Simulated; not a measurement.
# Ta3Ru: other elements on the same sites

What happens to the structure of Ta3Ru under Ta → W; Ru → Hf? Each swap replaces an element on all its sites; cell and atoms are relaxed again.

Computed with an electronic-structure code (DFT PBEsol, scalar-relativistic, plane waves, PAW, unless a step's input says otherwise).

1 further run of the same task is left out (set aside as unsound or not needed). Runs told in other sessions of the task aren't counted.

## (1) The starting structure

Symmetry: Fm-3m, No. 225, cubic system. Conventional cell: a = 6.392 Å, b = 6.392 Å, c = 6.392 Å, α = 90.00°, β = 90.00°, γ = 90.00°. Around Ta (site symmetry -43m) lie 4 Ta at 2.77 Å and 4 Ru at 2.77 Å. Ta (site symmetry m-3m) has 8 Ta at 2.77 Å in its first shell of neighbours. Ru (site symmetry m-3m) is surrounded by 8 Ta at 2.77 Å.

Coordinates:

```
CELL_PARAMETERS angstrom
0.00000 3.19614 3.19614
3.19614 0.00000 3.19614
3.19614 3.19614 0.00000
ATOMIC_POSITIONS crystal
Ta 0.25000 0.25000 0.25000
Ta 0.75000 0.75000 0.75000
Ta 0.50000 0.50000 0.50000
Ru 0.00000 0.00000 0.00000
```

It goes back to an entry of the Materials Project, which need not be the stable form.

This cell was relaxed beforehand with the same method: volume 16.32 Å³/atom, gap on the mesh none (metal).

## (2) Ta → W: the starting cell

The start of RuW3: fractional positions of relaxed Ta3Ru, cell scaled by 0.975, a guess from tabulated radii.

## (3) Probe: one point at the start (RuW3)

input.yaml reads:

```yaml
crystal:
  lattice:
    - [0.0, 3.1147072009, 3.1147072009]
    - [3.1147072009, 0.0, 3.1147072009]
    - [3.1147072009, 3.1147072009, 0.0]
  atoms:
    - { symbol: W, position: [0.25, 0.25, 0.25] }
    - { symbol: W, position: [0.75, 0.75, 0.75] }
    - { symbol: W, position: [0.5, 0.5, 0.5] }
    - { symbol: Ru, position: [0.0, 0.0, 0.0] }
basis:
  ecutwfc: 420
kpoints:
  mp_grid: { grid: [6, 6, 6] }
hamiltonian:
  xc: pbesol
scf:
  occupations: { method: gaussian, width: 0.1 }
output:
  forces: true
  stress: true
  eigenvalues: true
```

On the command line:

```bash
> dft run input.yaml --threads 1 --pin off --max-ram 2560MiB --backend cpu --events-out ev --progress --plain --runs-dir out
```

Standard output (excerpt; [...] marks lines left out):

```text
[...]
SCF converged after 6 iterations
Free energy (F): -36585.419426 eV
[...]
E sigma→0 (E₀):  -36585.412472 eV
Entropy (-TS):   -0.013908 eV (-3.477 meV/atom)
Fermi energy:    23.226664 eV
[...]
--- Forces (eV/Å), atoms counted from 1 ---
  atom   1  W      0.00000000     0.00000000     0.00000000
  atom   2  W      0.00000000    -0.00000000    -0.00000000
  atom   3  W      0.00000000    -0.00000000    -0.00000000
  atom   4  Ru    -0.00000000     0.00000000     0.00000000
[...]
--- Stress (GPa, compression-positive) ---
        1.844417       0.000000      -0.000000
        0.000000       1.844417      -0.000000
       -0.000000       0.000000       1.844417
  P = ⅓ Tr σ = 1.8444 GPa (18.444 kbar)
--- Band table (eV; the first three rows and the last of 16) ---
[...]
```

Wall time 2.3 s (1 thread of Intel Xeon at 2.70GHz, shared host); peak memory 0.36 GiB.

Read-out: pressure 1.8 GPa, largest force 0.00 eV/Å, gap on this mesh none (metal). By this gap the next run takes a mesh of 12×12×12.

## (4) The relaxation (RuW3)

input.yaml, as its differences from that of step 3:

```diff
@@ -13,3 +13,3 @@
 kpoints:
-  mp_grid: { grid: [6, 6, 6] }
+  mp_grid: { grid: [12, 12, 12] }
 hamiltonian:
@@ -22 +22,6 @@
   eigenvalues: true
+relax:
+  adjacent_minimum: "off"
+  f_tol: 0.01
+  max_steps: 60
+  cell: { stress_tol: 0.1 }
```

On the command line:

```bash
> dft run input.yaml --threads 1 --pin off --max-ram 2560MiB --backend cpu --events-out ev --progress --plain --runs-dir out
```

Standard output:

```text
Warning: RAYON_NUM_THREADS=1 ignored (pool sized by the plan → 1); use --threads N
Engine: dft, x86_64-unknown-linux-gnu
Pseudopotentials: kind: paw
Pseudopotential: W, paw, valence charge 14, recommended cutoff 420 eV (normal), W.paw
Pseudopotential: Ru, paw, valence charge 16, recommended cutoff 420 eV (normal), Ru.paw
Functional definition: PBEsol
  exchange = pbesol_x
  correlation = pbesol_c
Crystal: 4 atoms, lattice volume = 60.434 Å³
Basis set: ecut = 420 eV, 1243 PW (Γ), exchange–correlation on 60×60×60 points (8 copies of the dense FFT grid, shifted against one another)
Bands: 35, of which v1, the nominal top of the filled ones, is band 29 counted from 1 (28 counted from 0)
Symmetry: 48 space group operations
Space group: Fm-3m (ITA 225), of the structure as read, at distance tolerance 3.9e-5 Å
k-points: 72 of 1728
Non-local potential: W, projectors of the file, l = 0: 3, l = 1: 2, l = 2: 2, l = 3: 1
Non-local potential: Ru, projectors of the file, l = 0: 3, l = 1: 2, l = 2: 2, l = 3: 1
PAW form: soft (Blöchl's): semilocal exchange-correlation on the pseudo side does not see the compensation charge
PAW frozen core: W, regenerated for the run's functional, and the local potential with it (the file was generated under x = pbe(κ = 0.804, μ = 0.2195149727645171), c = pbe(β = 0.06672455060314922))
PAW frozen core: Ru, regenerated for the run's functional, and the local potential with it (the file was generated under x = pbe(κ = 0.804, μ = 0.2195149727645171), c = pbe(β = 0.06672455060314922))
PAW one-centre angular grid: W, 590 points (default); XC on 64 Gauss nodes
PAW one-centre angular grid: Ru, 590 points (default); XC on 64 Gauss nodes
Initial density: superposition of atomic densities (neutral atoms: chi_scale 0, normalization atom), corrected by the library's trained network
Initial wavefunctions: pseudopotential atomic-orbital guess
Functional: x = pbesol(κ = 0.804, μ = 0.12345679012345678), c = pbesol(β = 0.046)
SCF iter   1: F=—  HF=-36585.422894 eV  |F-HF|=—  |Δ(HF+E_count)|=         —  Δρ=1.30e-2  dr2=1.38e-1  ethr=1.77e-3  ⟨swp⟩=5.1  Hψ=9842  notcnv=0
preconditioner: auto → Kerker (q_TF=auto, 2.710 Å⁻¹)  [metal: Δε(μ)=0.005 eV  Ē_g=5.074 eV  σ=0.100 eV  W_gap=0.03  n_scr=14 (ndim 8)  ℏωp=24.4 eV  f_vac=0.000  D(μ)=3.86/eV (n_scr^D=50)]
SCF iter   2: F=—  HF=-36585.406735 eV  |F-HF|=—  |Δ(HF+E_count)|=   1.62e-2  Δρ=5.97e-3  dr2=2.82e-2  ethr=2.37e-4  ⟨swp⟩=1.0  Hψ=3096  notcnv=0
SCF iter   3: F=—  HF=-36585.402273 eV  |F-HF|=—  |Δ(HF+E_count)|=   4.46e-3  Δρ=8.96e-4  dr2=3.17e-4  ethr=4.86e-5  ⟨swp⟩=2.0  Hψ=3181  notcnv=0
SCF iter   4: F=—  HF=-36585.402233 eV  |F-HF|=—  |Δ(HF+E_count)|=   3.98e-5  Δρ=8.53e-5  dr2=2.43e-6  ethr=5.47e-7  ⟨swp⟩=2.0  Hψ=3618  notcnv=0
SCF iter   5: F=—  HF=-36585.402232 eV  |F-HF|=—  |Δ(HF+E_count)|=   1.14e-6  Δρ=2.04e-5  dr2=2.02e-7  ethr=4.18e-9  ⟨swp⟩=2.1  Hψ=4103  notcnv=0
SCF iter   6: F=-36585.402232 eV  HF=-36585.402232 eV  |F-HF|=6.06e-9  |Δ(HF+E_count)|=   2.38e-8  Δρ=3.96e-6  dr2=9.46e-9  ethr=1.72e-10  ⟨swp⟩=6.7  Hψ=9362  notcnv=0
SCF 1 converged in 6 iterations: F = -36585.402232 eV  dr2 = 9.46e-9
relax step   1: F+E_penalty+E_count = -36585.40223216 eV  Δ(F+E_penalty+E_count) = +0.000e0 eV  max|allowed force component| = 1.966e-17 eV/Å  Δτ_max = 0.0000 Å  P = +1.944 GPa  Ω = 60.434 Å³  (6 SCF iters, dr2 threshold 1.00e-7 eV, accepted)
Crystal: 4 atoms, lattice volume = 61.669 Å³
Initial density: handed on by an earlier stage of this run
Initial wavefunctions: those handed on with the density
iter 1 solved again at ethr=4.13e-5 eV; its pass at ethr=3.10e-3 eV (dr2=2.40e-2 eV) is discarded
SCF iter   1: F=—  HF=-36585.394234 eV  |F-HF|=—  |Δ(HF+E_count)|=         —  Δρ=4.42e-3  dr2=2.47e-2  ethr=4.13e-5  ⟨swp⟩=1.0  Hψ=11465  notcnv=0
preconditioner: auto → Kerker (q_TF=auto, 2.701 Å⁻¹)  [metal: Δε(μ)=0.022 eV  Ē_g=4.951 eV  σ=0.100 eV  W_gap=0.13  n_scr=14 (ndim 8)  ℏωp=24.1 eV  f_vac=0.000  D(μ)=4.13/eV (n_scr^D=58)]
SCF iter   2: F=—  HF=-36585.392452 eV  |F-HF|=—  |Δ(HF+E_count)|=   1.78e-3  Δρ=1.91e-3  dr2=5.12e-3  ethr=4.13e-5  ⟨swp⟩=1.0  Hψ=2520  notcnv=0
SCF iter   3: F=—  HF=-36585.391959 eV  |F-HF|=—  |Δ(HF+E_count)|=   4.93e-4  Δρ=3.20e-4  dr2=8.12e-5  ethr=8.83e-6  ⟨swp⟩=1.3  Hψ=2547  notcnv=0
SCF iter   4: F=—  HF=-36585.391941 eV  |F-HF|=—  |Δ(HF+E_count)|=   1.72e-5  Δρ=4.85e-5  dr2=6.73e-7  ethr=1.40e-7  ⟨swp⟩=2.1  Hψ=4228  notcnv=0
iter 5 did not close the SCF: its close was put off for the readings that it lacked (scf_convergence_deferred on its scf_iter line)
SCF iter   5: F=-36585.391941 eV  HF=-36585.391941 eV  |F-HF|=3.00e-7  |Δ(HF+E_count)|=   1.70e-8  Δρ=1.77e-5  dr2=3.49e-7  ethr=1.16e-9  ⟨swp⟩=2.0  Hψ=4564  notcnv=0
SCF iter   6: F=-36585.391941 eV  HF=-36585.391941 eV  |F-HF|=2.98e-8  |Δ(HF+E_count)|=   3.12e-8  Δρ=5.21e-6  dr2=3.64e-8  ethr=6.01e-10  ⟨swp⟩=3.1  Hψ=7661  notcnv=0
SCF 2 converged in 6 iterations: F = -36585.391941 eV  dr2 = 3.64e-8
relax step   2: F+E_penalty+E_count = -36585.39194130 eV  Δ(F+E_penalty+E_count) = +1.029e-2 eV  max|allowed force component| = 7.633e-17 eV/Å  Δτ_max = 0.0000 Å  P = -4.382 GPa  Ω = 61.669 Å³  energy of the carried Pulay correction = -4.579e-4 eV  (6 SCF iters, dr2 threshold 4.00e-7 eV, rejected (line search))
Crystal: 4 atoms, lattice volume = 60.808 Å³
iter 1 solved again at ethr=2.03e-5 eV; its pass at ethr=3.10e-3 eV (dr2=1.18e-2 eV) is discarded
SCF iter   1: F=—  HF=-36585.405352 eV  |F-HF|=—  |Δ(HF+E_count)|=         —  Δρ=3.01e-3  dr2=1.12e-2  ethr=2.03e-5  ⟨swp⟩=1.0  Hψ=11475  notcnv=0
preconditioner: auto → Kerker (q_TF=auto, 2.707 Å⁻¹)  [metal: Δε(μ)=0.020 eV  Ē_g=5.024 eV  σ=0.100 eV  W_gap=0.11  n_scr=14 (ndim 8)  ℏωp=24.3 eV  f_vac=0.000  D(μ)=4.01/eV (n_scr^D=50)]
SCF iter   2: F=—  HF=-36585.404537 eV  |F-HF|=—  |Δ(HF+E_count)|=   8.15e-4  Δρ=1.32e-3  dr2=2.37e-3  ethr=1.92e-5  ⟨swp⟩=1.0  Hψ=2520  notcnv=0
SCF iter   3: F=—  HF=-36585.404310 eV  |F-HF|=—  |Δ(HF+E_count)|=   2.27e-4  Δρ=2.16e-4  dr2=3.46e-5  ethr=4.08e-6  ⟨swp⟩=1.3  Hψ=2552  notcnv=0
SCF iter   4: F=—  HF=-36585.404297 eV  |F-HF|=—  |Δ(HF+E_count)|=   1.26e-5  Δρ=2.85e-5  dr2=1.97e-7  ethr=5.97e-8  ⟨swp⟩=2.1  Hψ=4305  notcnv=0
SCF iter   5: F=—  HF=-36585.404297 eV  |F-HF|=—  |Δ(HF+E_count)|=   3.62e-7  Δρ=1.10e-5  dr2=1.47e-7  ethr=3.40e-10  ⟨swp⟩=2.0  Hψ=4570  notcnv=0
SCF iter   6: F=—  HF=-36585.404297 eV  |F-HF|=—  |Δ(HF+E_count)|=   1.35e-8  Δρ=3.15e-6  dr2=1.44e-8  ethr=2.53e-10  ⟨swp⟩=1.0  Hψ=2520  notcnv=0
SCF iter   7: F=—  HF=-36585.404297 eV  |F-HF|=—  |Δ(HF+E_count)|=   1.49e-9  Δρ=9.31e-7  dr2=1.22e-9  ethr=2.49e-11  ⟨swp⟩=1.0  Hψ=2521  notcnv=0
SCF iter   8: F=-36585.404297 eV  HF=-36585.404297 eV  |F-HF|=0.00e0  |Δ(HF+E_count)|=  1.38e-10  Δρ=1.22e-7  dr2=1.93e-11  ethr=1.00e-12  ⟨swp⟩=5.0  Hψ=8136  notcnv=0
SCF 3 converged in 8 iterations: F = -36585.404297 eV  dr2 = 1.93e-11
relax step   3: F+E_penalty+E_count = -36585.40429692 eV  Δ(F+E_penalty+E_count) = -2.065e-3 eV  max|allowed force component| = 4.742e-17 eV/Å  Δτ_max = 0.0000 Å  P = -0.046 GPa  Ω = 60.808 Å³  energy of the carried Pulay correction = -1.398e-4 eV  (8 SCF iters, accepted)
Initial wavefunctions: pseudopotential atomic-orbital guess (no wavefunctions were taken with the density)
iter 1 solved again at ethr=1.64e-8 eV; its pass at ethr=3.10e-3 eV (dr2=9.49e-6 eV) is discarded
SCF iter   1: F=—  HF=-36585.404444 eV  |F-HF|=—  |Δ(HF+E_count)|=         —  Δρ=4.64e-5  dr2=4.50e-8  ethr=1.64e-8  ⟨swp⟩=3.2  Hψ=17193  notcnv=0
preconditioner: auto → Kerker (q_TF=auto, 2.707 Å⁻¹)  [metal: Δε(μ)=0.022 eV  Ē_g=5.027 eV  σ=0.100 eV  W_gap=0.12  n_scr=14 (ndim 8)  ℏωp=24.3 eV  f_vac=0.000  D(μ)=4.01/eV (n_scr^D=50)]
SCF iter   2: F=—  HF=-36585.404441 eV  |F-HF|=—  |Δ(HF+E_count)|=   2.59e-6  Δρ=2.38e-5  dr2=1.22e-8  ethr=7.76e-11  ⟨swp⟩=2.0  Hψ=4110  notcnv=0
iter 3 did not close the SCF: its close was put off for the readings that it lacked (scf_convergence_deferred on its scf_iter line)
SCF iter   3: F=-36585.404441 eV  HF=-36585.404441 eV  |F-HF|=1.46e-11  |Δ(HF+E_count)|=   5.89e-8  Δρ=3.91e-7  dr2=3.71e-11  ethr=2.11e-11  ⟨swp⟩=2.0  Hψ=4263  notcnv=0
iter 4 did not close the SCF: its close was put off for the readings that it lacked (scf_convergence_deferred on its scf_iter line)
SCF iter   4: F=-36585.404441 eV  HF=-36585.404441 eV  |F-HF|=7.28e-12  |Δ(HF+E_count)|=    0.00e0  Δρ=7.45e-8  dr2=1.20e-12  ethr=1.00e-12  ⟨swp⟩=1.0  Hψ=2520  notcnv=0
iter 5 did not close the SCF: its close was put off for the readings that it lacked (scf_convergence_deferred on its scf_iter line)
SCF iter   5: F=-36585.404441 eV  HF=-36585.404441 eV  |F-HF|=7.28e-12  |Δ(HF+E_count)|=  7.28e-12  Δρ=1.73e-8  dr2=1.21e-13  ethr=1.00e-12  ⟨swp⟩=1.0  Hψ=2520  notcnv=0
iter 6 did not close the SCF: its close was put off for the readings that it lacked (scf_convergence_deferred on its scf_iter line)
SCF iter   6: F=-36585.404441 eV  HF=-36585.404441 eV  |F-HF|=0.00e0  |Δ(HF+E_count)|=  7.28e-12  Δρ=3.16e-9  dr2=5.02e-15  ethr=1.00e-12  ⟨swp⟩=1.0  Hψ=2520  notcnv=0
SCF iter   7: F=-36585.404441 eV  HF=-36585.404441 eV  |F-HF|=1.46e-11  |Δ(HF+E_count)|=  1.46e-11  Δρ=6.06e-10  dr2=2.09e-16  ethr=1.00e-12  ⟨swp⟩=2.0  Hψ=5713  notcnv=0
SCF 4 converged in 7 iterations: F = -36585.404441 eV  dr2 = 2.09e-16
relax step   4: F+E_penalty+E_count = -36585.40444131 eV  Δ(F+E_penalty+E_count) = -1.444e-4 eV  max|allowed force component| = 6.361e-17 eV/Å  Δτ_max = 0.0000 Å  P = -0.047 GPa  Ω = 60.808 Å³  stress off target by 4.68e-2 GPa  SCF on the basis re-selected at this cell (its energy is not comparable with the rows above)  (7 SCF iters)
basis re-selected at this cell: Δ(F+E_penalty+E_count) = -1.444e-4 eV, ΔP = -0.001 GPa vs the last step (what re-selecting the basis moved, of the pressure what is left beyond the Pulay correction that the steps carried, after the strain that the cell walked since its last selection, with what the two solves' SCF thresholds leave and, on support functions, any second-order correction that the steps lacked; it is no measure of the basis error at this ecutwfc). This SCF's stress stands 4.68e-2 GPa from its target on what of the cell is left free (relax.cell.stress_tol is 1.00e-1 GPa) and its largest allowed force component is 6.36e-17 eV/Å (relax.f_tol is 1.00e-2 eV/Å): within both
SCF converged after 7 iterations
Free energy (F): -36585.404441 eV
Harris-Foulkes:  -36585.404441 eV  (|F-HF|=1.46e-11)
Internal energy: -36585.384393 eV  (E = F + TS)
E sigma→0 (E₀):  -36585.394417 eV
Entropy (-TS):   -0.020049 eV (-5.012 meV/atom)
Fermi energy:    23.051506 eV
--- Per-component energies (eV) ---
  E_band       = -300.559598
  E_kinetic    = 1865.478496
  E_local      = -3118.865017  (includes V_loc(G=0)·N_el)
  E_nonlocal   = 354.806876
  E_hartree    = 1078.310878
  E_xc         = -985.433182
  E_vxc        = -955.008252  (∫ρ·V_xc dr)
  E_paw        = -28707.645714  (= ΣΔE_a)
  E_vpaw       = -603.593050  (= ΣTr[D̂ρ^β])
  E_aug_tail   = -0.000408  (compensation charges beyond the density's cutoff)
  E_ewald      = -7072.954994
  E_core_change = 0.918673  (= ΣΔE_core)
  E_smearing   = -0.020049  (= −TS)
  E_closure    = 0.000000  (closes the sum)
  Σ components = -36585.404441   (vs F -36585.404441, Δ=0.00e0)
--- Forces (eV/Å), atoms counted from 1 ---
  atom   1  W      0.00000000     0.00000000     0.00000000
  atom   2  W     -0.00000000    -0.00000000    -0.00000000
  atom   3  W      0.00000000    -0.00000000    -0.00000000
  atom   4  Ru    -0.00000000     0.00000000    -0.00000000
  max |Σ_I F_I| component: 1.39e-17 eV/Å
--- Stress (GPa, compression-positive) ---
       -0.046754       0.000000      -0.000000
        0.000000      -0.046754       0.000000
       -0.000000       0.000000      -0.046754
  P = ⅓ Tr σ = -0.0468 GPa (-0.468 kbar)
--- Band table (eV; the first three rows and the last of 72) ---
  k-point 0: bands = ["-51.2996", "-51.2403", "-50.7808", "-50.1940", "-20.2494", "-20.2494", "-20.2494", "-15.6486", "-15.6486", "-15.6486", "-15.6348", "-15.6348", "-15.6348", "-14.8650", "-14.8650", "-14.8650", "13.4622", "16.7327", "16.7327", "19.3090", "19.3090", "19.3090", "19.7220", "19.7220", "19.7220", "21.2157", "21.2157", "21.2157", "23.2680", "23.2680", "25.7916", "25.7916", "26.2433", "26.2433", "27.1287"]
  k-point 1: bands = ["-51.2978", "-51.2408", "-50.7818", "-50.1944", "-20.2497", "-20.2497", "-20.2493", "-15.7114", "-15.6829", "-15.6829", "-15.6018", "-15.6018", "-15.5597", "-14.8779", "-14.8629", "-14.8629", "13.5878", "16.8156", "16.8156", "18.9840", "19.2257", "19.2257", "19.7983", "19.7983", "19.8635", "21.1666", "21.1666", "21.3318", "23.2621", "23.2621", "25.7412", "25.7412", "26.1353", "26.1353", "26.4146"]
  k-point 2: bands = ["-51.2927", "-51.2425", "-50.7845", "-50.1954", "-20.2507", "-20.2507", "-20.2492", "-15.7523", "-15.7215", "-15.7215", "-15.5671", "-15.5671", "-15.4920", "-14.9064", "-14.8570", "-14.8570", "13.9521", "17.0584", "17.0584", "18.5286", "19.0946", "19.0946", "19.8204", "19.9037", "19.9037", "21.0062", "21.0062", "21.6659", "23.2696", "23.2696", "24.9306", "25.5869", "25.5869", "25.8600", "25.8600"]
  k-point 71: bands = ["-51.2568", "-51.2568", "-50.8016", "-50.2016", "-20.2621", "-20.2513", "-20.2513", "-15.9726", "-15.7219", "-15.7219", "-15.6319", "-15.3843", "-15.3827", "-14.8994", "-14.8994", "-14.7988", "17.0449", "17.0449", "17.0962", "17.5304", "19.3702", "19.7925", "19.7925", "20.0157", "20.2571", "20.7517", "20.7517", "20.7607", "22.6022", "23.2109", "23.2109", "23.8099", "25.7242", "25.7909", "26.0637"]
--- Relaxed structure (3 steps of the walk, 2 accepted, 1 SCFs on fresh bases) ---
  F+E_penalty+E_count = -36585.40444131 eV   max|allowed force component| = 6.361e-17 eV/Å   (the final SCF, on the basis selected at the relaxed cell)
  cell:  # Å, volume = 60.8083 Å³
    - [2.7865315804897756e-35, 3.121122986121712, 3.121122986121712]
    - [3.121122986121712, 2.7740917073625897e-36, 3.121122986121712]
    - [3.121122986121712, 3.121122986121712, 3.8600926313659706e-35]
  atoms:
    - { symbol: W, position: [0.25, 0.25, 0.25] }
    - { symbol: W, position: [0.75, 0.75, 0.75] }
    - { symbol: W, position: [0.5, 0.5, 0.5] }
    - { symbol: Ru, position: [1.8958122143630037e-36, -7.610924948172639e-37, -5.3578395626888085e-36] }
```

It took 33 s on 1 thread of Intel Xeon at 2.70GHz, shared host; peak memory 0.46 GiB.

Step by step:

```
step  energy from step 1 (eV/cell)  largest force component (eV/Å)  pressure (GPa)  volume (Å³)
   1                        0.0000                          0.0000            1.94        60.43
   2                        0.0103                          0.0000           -4.38        61.67
   3                       -0.0021                          0.0000           -0.05        60.81
   4                       -0.0022                          0.0000           -0.05        60.81
```

Step 1 is the start. Step 4 repeats the geometry before it on a plane-wave basis chosen anew for that cell, so its energy need not be comparable with the rows above. Step 2 was tried and not accepted.

Lengths and angles in the start's conventional setting:

|  | before | after | change |
| --- | --- | --- | --- |
| a (Å) | 6.229 | 6.242 | +0.2 % |
| b (Å) | 6.229 | 6.242 | +0.2 % |
| c (Å) | 6.229 | 6.242 | +0.2 % |
| volume (Å³/atom) | 15.11 | 15.20 | +0.6 % |
| shortest distance (Å) | 2.697 | 2.703 | +0.2 % |
| space group (0.01 Å) | Fm-3m | Fm-3m | same |

Forces and stress were held to the start's 48 operations: a distortion of lower symmetry was not tested.

## (5) The substitution Ru → Hf

HfTa3 starts from the relaxed positions of Ta3Ru, with all lengths scaled by 1.031, a guess from tabulated radii.

## (6) A first look at the start (HfTa3)

input.yaml reads:

```yaml
crystal:
  lattice:
    - [0.0, 3.2938520454, 3.2938520454]
    - [3.2938520454, 0.0, 3.2938520454]
    - [3.2938520454, 3.2938520454, 0.0]
  atoms:
    - { symbol: Ta, position: [0.25, 0.25, 0.25] }
    - { symbol: Ta, position: [0.75, 0.75, 0.75] }
    - { symbol: Ta, position: [0.5, 0.5, 0.5] }
    - { symbol: Hf, position: [0.0, 0.0, 0.0] }
basis:
  ecutwfc: 420
kpoints:
  mp_grid: { grid: [6, 6, 6] }
hamiltonian:
  xc: pbesol
scf:
  occupations: { method: gaussian, width: 0.1 }
output:
  forces: true
  stress: true
  eigenvalues: true
```

On the command line:

```bash
> dft run input.yaml --threads 1 --pin off --max-ram 2560MiB --backend cpu --events-out ev --progress --plain --runs-dir out
```

Standard output (excerpt; [...] marks lines left out):

```text
Warning: RAYON_NUM_THREADS=1 ignored (pool sized by the plan → 1); use --threads N
[...]
[... 1 set-up line as earlier in the session ...]
Pseudopotential: Ta, paw, valence charge 13, recommended cutoff 420 eV (normal), Ta.paw
Pseudopotential: Hf, paw, valence charge 26, recommended cutoff 420 eV (normal), Hf.paw
[... 1 set-up line as earlier in the session ...]
[...]
Crystal: 4 atoms, lattice volume = 71.473 Å³
Basis set: ecut = 420 eV, 1411 PW (Γ), exchange–correlation on 64×64×64 points (8 copies of the dense FFT grid, shifted against one another)
Bands: 39, of which v1, the nominal top of the filled ones, is band 33 counted from 1 (32 counted from 0)
[... 1 set-up line as earlier in the session ...]
Space group: Fm-3m (ITA 225), of the structure as read, at distance tolerance 4.1e-5 Å
k-points: 16 of 216
[...]
SCF iter   1: F=—  HF=-45017.084564 eV  |F-HF|=—  |Δ(HF+E_count)|=         —  Δρ=3.36e-3  dr2=9.86e-3  ethr=1.77e-3  ⟨swp⟩=4.3  Hψ=2408  notcnv=0
[...]
SCF iter   7: F=-45017.083657 eV  HF=-45017.083657 eV  |F-HF|=1.70e-9  |Δ(HF+E_count)|=   7.58e-8  Δρ=2.76e-6  dr2=3.69e-9  ethr=1.11e-10  ⟨swp⟩=4.2  Hψ=1978  notcnv=0
[...]
SCF converged after 7 iterations
Free energy (F): -45017.083657 eV
[...]
E sigma→0 (E₀):  -45017.064549 eV
Entropy (-TS):   -0.038215 eV (-9.554 meV/atom)
Fermi energy:    20.153360 eV
[...]
--- Forces (eV/Å), atoms counted from 1 ---
  atom   1  Ta     0.00000000    -0.00000000     0.00000000
  atom   2  Ta     0.00000000     0.00000000     0.00000000
  atom   3  Ta     0.00000000    -0.00000000    -0.00000000
  atom   4  Hf    -0.00000000     0.00000000    -0.00000000
[...]
--- Stress (GPa, compression-positive) ---
        5.281862       0.000000       0.000000
       -0.000000       5.281862       0.000000
       -0.000000      -0.000000       5.281862
  P = ⅓ Tr σ = 5.2819 GPa (52.819 kbar)
--- Band table (eV; the first three rows and the last of 16) ---
[...]
```

Wall time 3.6 s (1 thread of Intel Xeon at 2.70GHz, shared host); peak memory 0.39 GiB.

The probe gives pressure 5.3 GPa, largest force 0.00 eV/Å, gap on this mesh none (metal). By this gap the next run takes a mesh of 12×12×12.

(Continued in part 2 of 2.)
